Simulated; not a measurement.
# TaNO: one candidate structure, part 3 of 3

Aim: relax TaNO from this start, structure listed in a database for this formula (P2_1/c, No. 14), and see where it ends.

DFT PBE, scalar-relativistic, plane waves, PAW. The steps go on from the part before.

### Step 5. Variant: ecutwfc 29.4 Ry, dispersion d3bjatm

Input file input.yaml:

```yaml
crystal:
  lattice:
    - [5.00416712, 0.0, -0.003729828]
    - [0.0, 5.0624293474, 0.0]
    - [-0.8772944718, 0.0, 5.1473298039]
  atoms:
    - { symbol: Ta, position: [0.2936171465, 0.4540710466, 0.7161848432] }
    - { symbol: Ta, position: [0.7063828535, 0.9540710466, 0.7838151568] }
    - { symbol: Ta, position: [0.7063828535, 0.5459289534, 0.2838151568] }
    - { symbol: Ta, position: [0.2936171465, 0.0459289534, 0.2161848432] }
    - { symbol: "N", position: [0.4437900713, 0.7440402208, 0.9789288525] }
    - { symbol: "N", position: [0.5562099287, 0.2440402208, 0.5210711475] }
    - { symbol: "N", position: [0.5562099287, 0.2559597792, 0.0210711475] }
    - { symbol: "N", position: [0.4437900713, 0.7559597792, 0.4789288525] }
    - { symbol: O, position: [0.0621083845, 0.3251432775, 0.3475030744] }
    - { symbol: O, position: [0.9378916155, 0.8251432775, 0.1524969256] }
    - { symbol: O, position: [0.9378916155, 0.6748567225, 0.6524969256] }
    - { symbol: O, position: [0.0621083845, 0.1748567225, 0.8475030744] }
basis:
  ecutwfc: "29.4 Ry"
kpoints:
  mp_grid: { grid: [6, 6, 6] }
hamiltonian:
  xc: pbe
  dispersion: d3bjatm
scf:
  occupations: { method: gaussian, width: 0.02 }
output:
  forces: true
  eigenvalues: true
  stress: true
```

Started as:

```console
> dft run input.yaml --threads 1 --pin off --max-ram 2560MiB --backend cpu --events-out ev --progress --plain --runs-dir out
```

Output, shortened:

```text
Warning: basis.ecutwfc = 400.00737781602356 eV is below the records' recommended 420 eV, and the density's cutoff is lower with it unless basis.ecutrho_ratio is high enough to keep the records' density cutoff: compare with a run at a higher cutoff
Warning: RAYON_NUM_THREADS=1 ignored (pool sized by the plan → 1); use --threads N
[...]
Pseudopotentials: kind: paw
Pseudopotential: Ta, paw, valence charge 13, recommended cutoff 420 eV (normal), Ta.paw
Pseudopotential: N, paw, valence charge 5, recommended cutoff 420 eV (normal), N.paw
[...]
  atom   2  Ta     0.00936259    -0.00465512     0.00075608
  atom   3  Ta     0.00936259     0.00465512     0.00075608
  atom   4  Ta    -0.00936259     0.00465512    -0.00075608
  atom   5  N     -0.00539717    -0.00281975    -0.00207514
  atom   6  N      0.00539717    -0.00281975     0.00207514
  atom   7  N      0.00539717     0.00281975     0.00207514
  atom   8  N     -0.00539717     0.00281975    -0.00207514
[...]
--- Stress (GPa, compression-positive) ---
       -3.704880       0.000000      -0.019666
        0.000000      -3.710323       0.000000
       -0.019664       0.000000      -3.691156
  P = ⅓ Tr σ = -3.7021 GPa (-37.021 kbar)
--- Band table (eV; the first three rows and the last of 80) ---
[...]
```

Run time: 35 s. Hardware: 1 thread of Arm Neoverse V1, shared host; peak memory 0.64 GiB.

```
    run     ending                                             energy change  pressure (GPa)  gap (eV)  force (eV/Å)  cycles     time
 step 4  converged                                                         0             0.0      1.96          0.00       -  5.4 min
variant  converged  -257.9 meV/atom (dispersion and other settings together)            -3.7      1.96          0.01       7     35 s
```

Changing the cutoff and dispersion term moves the energy by -257.9 meV/atom, and the pressure goes from 0.0 to -3.7 GPa. The log warns that the cutoff is under what these potentials recommend, so the shift holds truncation error.

### Step 6. Results

This closing draws on all 3 parts. Changes of volume or cell count from the first structure of part 1.

Formation energies count from the elements, computed with the same settings in runs not shown here.

| quantity | value |
| --- | --- |
| cell | a = 5.004 Å, b = 5.062 Å, c = 5.222 Å, α = 90.00°, β = 99.72°, γ = 90.00° |
| space group | P2_1/c (No. 14) |
| volume | 10.87 Å³/atom |
| gap on the mesh | 1.96 eV |
| formation energy from the elements | -1.908 eV/atom |

**Reading.** The space group stayed P2_1/c, and from the first guess the volume went from 10.72 to 10.87 Å³/atom. With -1.91 eV/atom it lies under the elements, which doesn't yet make it stable against other compounds of them. Spin-orbit coupling is left out, which matters for the bands of Ta.

The gaps are Kohn-Sham values of a semilocal functional, not quasiparticle or optical gaps. Such gaps usually fall short of the measured ones.
